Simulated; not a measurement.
**C₂H₃BF₂: a spread of methods and bases**

How do the results and run time of C₂H₃BF₂ respond when the settings are drawn wide?

Computed with an electronic-structure code, Gaussian basis. Level: the settings change from run to run.

**1. The geometry**

The geometry comes from an earlier relaxation with PBE0-D4 in a triple-zeta def2 set; it is a stationary point, not always the lowest conformer.

8 atoms, charge 0, spin multiplicity 1.

Atoms are counted from 1 here; the program's logs count them from 0.

Bond lengths: F1–B2 1.305 Å, B2–C3 1.517 Å, B2–C4 1.521 Å, C3–C4 1.559 Å, C3–H6 1.093 Å, C3–H7 1.084 Å, C4–F5 1.370 Å, C4–H8 1.088 Å. Angles: F1–B2–C3 146.2°, F1–B2–C4 149.8°, C3–B2–C4 61.7°, B2–C3–C4 59.3°, B2–C3–H6 110.5°, B2–C3–H7 131.5°, C4–C3–H6 115.4°, C4–C3–H7 117.2°, H6–C3–H7 112.6°, B2–C4–C3 59.0°, B2–C4–F5 124.8°, B2–C4–H8 119.8°, C3–C4–F5 119.3°, C3–C4–H8 111.9°, F5–C4–H8 111.1°.

**2. RPA/cc-pVTZ-DK**

Input file in.yaml:

```yaml
crystal:
  periodic: [false, false, false]
  atoms:
    - {symbol: F, position_ang: [-1.959157, 0.811037, 0.881611]}
    - {symbol: B, position_ang: [-0.812769, 0.468375, 0.359509]}
    - {symbol: C, position_ang: [0.566310, -0.110780, 0.615392]}
    - {symbol: C, position_ang: [-0.004007, -0.019894, -0.832990]}
    - {symbol: F, position_ang: [-0.254717, -1.172621, -1.528767]}
    - {symbol: H, position_ang: [0.487106, -1.092894, 1.089028]}
    - {symbol: H, position_ang: [1.521677, 0.365847, 0.802452]}
    - {symbol: H, position_ang: [0.547757, 0.693831, -1.442036]}
basis:
  gaussian: {orbitals: cc-pVTZ-DK}
hamiltonian: {xc: {name: HF}}
correlation: {method: rpa}
```

Launch:

```bash
dft run in.yaml --threads 2 --pin off --events-out ev --progress --plain --max-ram 4352MiB
```

What it wrote:

```text
Functional definition: HF
  name "HF"
  cite "Fock, Z. Phys. 61, 126 (1930) doi:10.1007/BF01340294"
  parent pbe
  exchange = exact_x
  correlation = 0
1134 factors; integrals over basis functions are off by at most 1.0e-3 eV
mean field evaluation 1: about -8197.1265 eV, gradient 3.5e1 eV
mean field evaluation 2: about -8197.3361 eV, gradient 3.5e1 eV
mean field evaluation 4: about -8200.0574 eV, gradient 3.9e0 eV
mean field evaluation 8: about -8200.1104 eV, gradient 3.0e-1 eV
mean field -8200.11094799 eV, -301.3485191039 hartree, gradient 2.2e-6 eV, S^2 0.000000; 0 other end points of the search recorded, 0 dependent functions left out
5 core orbitals not correlated: weight in the atoms' cores, before any rotation towards them, 1.000 or more for the frozen orbitals, at most 0.000 for the correlated occupied ones
reference -8200.11094799 eV, -301.3485191039 hartree; 14, 14 occupied and 173, 173 virtual orbitals, 1134 factors
Total energy: -8229.36996028 eV, -302.4237679729 hartree
Relativity: scalar
```

Wall time 2.6 s (2 threads of Arm Neoverse V2, shared host); peak memory 0.34 GiB.

**3. revPBE0/def2-SVP**

Set apart from the defaults: a point charge of -1.00 e beside it, high accuracy.

in.yaml: that of step 2 with these lines changed.

```diff
@@ -12,4 +12,4 @@
 basis:
-  gaussian: {orbitals: cc-pVTZ-DK}
-hamiltonian: {xc: {name: HF}}
-correlation: {method: rpa}
+  gaussian: {orbitals: def2-SVP, point_charges: [{charge: -1.00, position_ang: [5.055, -0.202, -0.209]}]}
+hamiltonian: {xc: {name: revPBE0}}
+accuracy: high
```

Launched as before.

What it wrote:

```text
Functional definition: revPBE0
  name "revPBE0"
  cite "Zhang & Yang, Phys. Rev. Lett. 80, 890 (1998) doi:10.1103/PhysRevLett.80.890"
  cite "Adamo & Barone, J. Chem. Phys. 110, 6158 (1999) doi:10.1063/1.478522"
  cite "Perdew, Burke & Ernzerhof, Phys. Rev. Lett. 77, 3865 (1996) doi:10.1103/PhysRevLett.77.3865"
  parameter a = 0.25
  parameter kappa = 1.245
  parameter beta = 0.06672455060314922
  exchange = (1 - a)*pbe_x(kappa = kappa, mu = beta*pi^2/3) + a*exact_x
  correlation = pbe_c(beta = beta)
1963 factors; integrals over basis functions are off by at most 3.0e-9 eV
mean field evaluation 1: about -8218.3934 eV, gradient 4.3e1 eV
mean field evaluation 2: about -8218.2256 eV, gradient 4.3e1 eV
mean field evaluation 4: about -8222.3843 eV, gradient 1.1e0 eV
mean field evaluation 8: about -8222.5989 eV, gradient 2.6e-1 eV
mean field evaluation 16: about -8222.5990 eV, gradient 3.4e-5 eV
mean field -8222.59901342 eV, -302.1749402654 hartree, gradient 2.5e-8 eV, S^2 0.000000; 0 other end points of the search recorded, 0 dependent functions left out
reference -8222.59901612 eV, -302.1749403646 hartree; 19, 19 occupied and 66, 66 virtual orbitals, 1963 factors
Total energy: -8222.59901612 eV, -302.1749403646 hartree
```

It took 2.9 s on 2 threads of Arm Neoverse V2, shared host; peak memory 0.27 GiB.

**4. r2SCAN0/def2-TZVPP**

This run has a grid of angular degree 23, D4 dispersion.

in.yaml: that of step 3 with these lines changed.

```diff
@@ -12,4 +12,3 @@
 basis:
-  gaussian: {orbitals: def2-SVP, point_charges: [{charge: -1.00, position_ang: [5.055, -0.202, -0.209]}]}
-hamiltonian: {xc: {name: revPBE0}}
-accuracy: high
+  gaussian: {orbitals: def2-TZVPP, final_grid: {core_spheres: 8, valence_spheres: 7, degree: 23}}
+hamiltonian: {xc: {name: r2SCAN0}, dispersion: d4}
```

Launched as before.

What it wrote:

```text
Functional definition: r2SCAN0
  name "r2SCAN0"
  cite "Bursch, Neugebauer, Ehlert & Grimme, J. Chem. Phys. 156, 134105 (2022) doi:10.1063/5.0086040"
  cite "Furness, Kaplan, Ning, Perdew & Sun, J. Phys. Chem. Lett. 11, 8208 (2020) doi:10.1021/acs.jpclett.0c02405"
  cite "Furness, Kaplan, Ning, Perdew & Sun, J. Phys. Chem. Lett. 11, 9248 (2020) doi:10.1021/acs.jpclett.0c03077"
  parent r2scan
  parameter a = 0.25
  parameter k0 = 0.174
  parameter k1 = 0.065
  parameter a1 = 4.9479
  exchange = (1 - a)*r2scan_x(k0 = k0, k1 = k1, a1 = a1) + a*exact_x
  correlation = r2scan_c
1018 factors; their error is unknown
mean field evaluation 1: about -8225.7460 eV, gradient 5.1e1 eV
mean field evaluation 2: about -8225.8097 eV, gradient 4.9e1 eV
mean field evaluation 4: about -8230.9904 eV, gradient 1.7e0 eV
mean field evaluation 8: about -8230.9950 eV, gradient 2.1e-2 eV
mean field evaluation 16: about -8231.0049 eV, gradient 1.8e-4 eV
mean field -8231.00487211 eV, -302.4838498746 hartree, gradient 4.3e-5 eV, S^2 0.000000; 0 other end points of the search recorded, 0 dependent functions left out
reference -8231.00488037 eV, -302.4838501781 hartree; 19, 19 occupied and 178, 178 virtual orbitals, 1018 factors
Total energy: -8231.03702033 eV, -302.4850312999 hartree
```

It took 2.5 s on 2 threads of Arm Neoverse V2, shared host; peak memory 0.37 GiB.

**5. r2SCAN50/def2-TZVPD**

Options: density fitting with cc-pVTZ-jkfit, D3(BJ) with three-body dispersion.

in.yaml: that of step 4 with these lines changed.

```diff
@@ -12,3 +12,3 @@
 basis:
-  gaussian: {orbitals: def2-TZVPP, final_grid: {core_spheres: 8, valence_spheres: 7, degree: 23}}
-hamiltonian: {xc: {name: r2SCAN0}, dispersion: d4}
+  gaussian: {orbitals: def2-TZVPD, fitting: {mean_field: cc-pVTZ-jkfit}}
+hamiltonian: {xc: {name: r2SCAN50}, dispersion: d3bjatm}
```

Launched as before.

What it wrote:

```text
Functional definition: r2SCAN50
  name "r2SCAN50"
  cite "Bursch, Neugebauer, Ehlert & Grimme, J. Chem. Phys. 156, 134105 (2022) doi:10.1063/5.0086040"
  cite "Furness, Kaplan, Ning, Perdew & Sun, J. Phys. Chem. Lett. 11, 8208 (2020) doi:10.1021/acs.jpclett.0c02405"
  cite "Furness, Kaplan, Ning, Perdew & Sun, J. Phys. Chem. Lett. 11, 9248 (2020) doi:10.1021/acs.jpclett.0c03077"
  parent r2scan
  parameter a = 0.5
  parameter k0 = 0.174
  parameter k1 = 0.065
  parameter a1 = 4.9479
  exchange = (1 - a)*r2scan_x(k0 = k0, k1 = k1, a1 = a1) + a*exact_x
  correlation = r2scan_c
485 factors; integrals over basis functions are off by at most 8.3e-1 eV
mean field evaluation 1: about -8226.4203 eV, gradient 4.3e1 eV
mean field evaluation 2: about -8228.0680 eV, gradient 3.3e1 eV
mean field evaluation 4: about -8230.1204 eV, gradient 1.2e0 eV
mean field evaluation 8: about -8230.1260 eV, gradient 1.9e-2 eV
mean field evaluation 16: about -8230.1260 eV, gradient 2.2e-5 eV
mean field -8230.12595250 eV, -302.4515501747 hartree, gradient 2.2e-5 eV, S^2 0.000000; 0 other end points of the search recorded, 0 dependent functions left out
reference -8230.12596395 eV, -302.4515505953 hartree; 19, 19 occupied and 199, 199 virtual orbitals, 485 factors
Total energy: -8230.16380455 eV, -302.4529412119 hartree
```

Run time: 4.2 s. Hardware: 2 threads of Arm Neoverse V2, shared host; peak memory 0.3 GiB.

**6. revPBE/def2-TZVPP**

This run has atoms shaken by 0.15 Å, high accuracy.

Input file in.yaml:

```yaml
crystal:
  periodic: [false, false, false]
  atoms:
    - {symbol: F, position_ang: [-1.857067, 0.729705, 0.761264]}
    - {symbol: B, position_ang: [-0.529818, 0.512512, 0.747863]}
    - {symbol: C, position_ang: [0.733513, -0.305817, 0.410796]}
    - {symbol: C, position_ang: [-0.019674, -0.286484, -0.734733]}
    - {symbol: F, position_ang: [-0.251480, -1.028301, -1.486838]}
    - {symbol: H, position_ang: [0.758560, -1.317624, 1.148010]}
    - {symbol: H, position_ang: [1.518421, 0.473787, 0.843380]}
    - {symbol: H, position_ang: [0.377903, 0.677466, -1.435719]}
basis:
  gaussian: {orbitals: def2-TZVPP}
hamiltonian: {xc: {name: revPBE}}
accuracy: high
```

Same command.

What it wrote:

```text
Functional definition: revPBE
  name "revPBE"
  cite "Zhang & Yang, Phys. Rev. Lett. 80, 890 (1998) doi:10.1103/PhysRevLett.80.890"
  cite "Perdew, Burke & Ernzerhof, Phys. Rev. Lett. 77, 3865 (1996) doi:10.1103/PhysRevLett.77.3865"
  parameter kappa = 1.245
  parameter beta = 0.06672455060314922
  exchange = pbe_x(kappa = kappa, mu = beta*pi^2/3)
  correlation = pbe_c(beta = beta)
3432 factors; integrals over basis functions are off by at most 4.3e-9 eV
mean field evaluation 1: about -8213.9522 eV, gradient 7.7e1 eV
mean field evaluation 2: about -8150.9473 eV, gradient 1.5e2 eV
mean field evaluation 4: about -8226.0660 eV, gradient 2.1e1 eV
mean field evaluation 8: about -8226.9558 eV, gradient 8.5e-1 eV
mean field evaluation 16: about -8226.9477 eV, gradient 4.4e-4 eV
mean field -8226.94765798 eV, -302.3347500054 hartree, gradient 6.1e-8 eV, S^2 0.000000; 1 other end points of the search recorded, 0 dependent functions left out
reference -8226.94766264 eV, -302.3347501765 hartree; 19, 19 occupied and 178, 178 virtual orbitals, 3432 factors
Total energy: -8226.94766264 eV, -302.3347501765 hartree
```

It took 11 s on 2 threads of Arm Neoverse V2, shared host; peak memory 0.89 GiB.

**7. wPBEh/ANO-RCC-VTZP**

Options: atoms shaken by 0.08 Å.

Input file in.yaml:

```yaml
crystal:
  periodic: [false, false, false]
  atoms:
    - {symbol: F, position_ang: [-2.026626, 0.824212, 0.826599]}
    - {symbol: B, position_ang: [-0.874917, 0.364476, 0.206874]}
    - {symbol: C, position_ang: [0.582773, -0.096282, 0.512452]}
    - {symbol: C, position_ang: [-0.229244, -0.045554, -0.631601]}
    - {symbol: F, position_ang: [-0.115263, -1.176247, -1.436823]}
    - {symbol: H, position_ang: [0.647418, -1.072710, 1.211753]}
    - {symbol: H, position_ang: [1.629372, 0.318784, 0.943031]}
    - {symbol: H, position_ang: [0.443934, 0.792989, -1.482369]}
basis:
  gaussian: {orbitals: ANO-RCC-VTZP}
hamiltonian: {xc: {name: wPBEh}}
output: {forces: true}
```

Launched as before.

What it wrote:

```text
Functional definition: wPBEh
  name "wPBEh"
  cite "Heyd, Scuseria & Ernzerhof, J. Chem. Phys. 118, 8207 (2003) doi:10.1063/1.1564060"
  cite "Krukau, Vydrov, Izmaylov & Scuseria, J. Chem. Phys. 125, 224106 (2006) doi:10.1063/1.2404663"
  cite "Heyd & Scuseria, J. Chem. Phys. 120, 7274 (2004) doi:10.1063/1.1668634"
  cite "Ernzerhof & Perdew, J. Chem. Phys. 109, 3313 (1998) doi:10.1063/1.476928"
  cite "Perdew, Burke & Ernzerhof, Phys. Rev. Lett. 77, 3865 (1996) doi:10.1103/PhysRevLett.77.3865"
  parent pbe
  parameter a = 0.25
  parameter omega = 0.11/bohr
  exchange = wpbe_x - a*pbe_x_sr(omega) + a*exact_x_sr(omega)
  correlation = pbe_c
1317 factors; their error is unknown
92 factors; integrals over basis functions are off by at most 1.1e-6 eV
mean field evaluation 1: about -8219.0294 eV, gradient 6.4e1 eV
mean field evaluation 2: about -8209.7584 eV, gradient 8.4e1 eV
mean field evaluation 4: about -8227.7467 eV, gradient 7.6e0 eV
mean field evaluation 8: about -8227.8234 eV, gradient 3.7e-2 eV
mean field evaluation 16: about -8227.8367 eV, gradient 5.1e-5 eV
mean field -8227.83670773 eV, -302.3674219812 hartree, gradient 5.1e-5 eV, S^2 0.000000; 0 other end points of the search recorded, 0 dependent functions left out
the calculation of the forces begins
reference -8227.83677372 eV, -302.3674244062 hartree; 19, 19 occupied and 173, 173 virtual orbitals, 1317 factors
Total energy: -8227.83677372 eV, -302.3674244062 hartree
Relativity: scalar
Atom 0 at    -2.026626     0.824212     0.826599 Å, force     2.116557    -1.187910    -1.440843 eV/Å
Atom 1 at    -0.874917     0.364476     0.206874 Å, force   -17.587676    11.921335    23.974294 eV/Å
Atom 2 at     0.582773    -0.096282     0.512452 Å, force     2.848897    -0.541225     6.264757 eV/Å
Atom 3 at    -0.229244    -0.045554    -0.631601 Å, force    20.190220    -9.930400   -26.703529 eV/Å
Atom 4 at    -0.115263    -1.176247    -1.436823 Å, force    -1.238414    -0.507722    -0.904964 eV/Å
Atom 5 at     0.647418    -1.072710     1.211753 Å, force    -1.425277     1.748647    -1.626837 eV/Å
Atom 6 at     1.629372     0.318784     0.943031 Å, force    -2.437381    -0.058501    -2.305200 eV/Å
Atom 7 at     0.443934     0.792989    -1.482369 Å, force    -2.466926    -1.444224     2.742324 eV/Å
Dipole moment:     0.306525     0.180562     0.020317 e Å
```

It took 9.5 s on 2 threads of Arm Neoverse V2, shared host; peak memory 0.61 GiB.

Largest force 34.919 eV/Å, dipole 1.71 D.

[end of part 1 of 2]
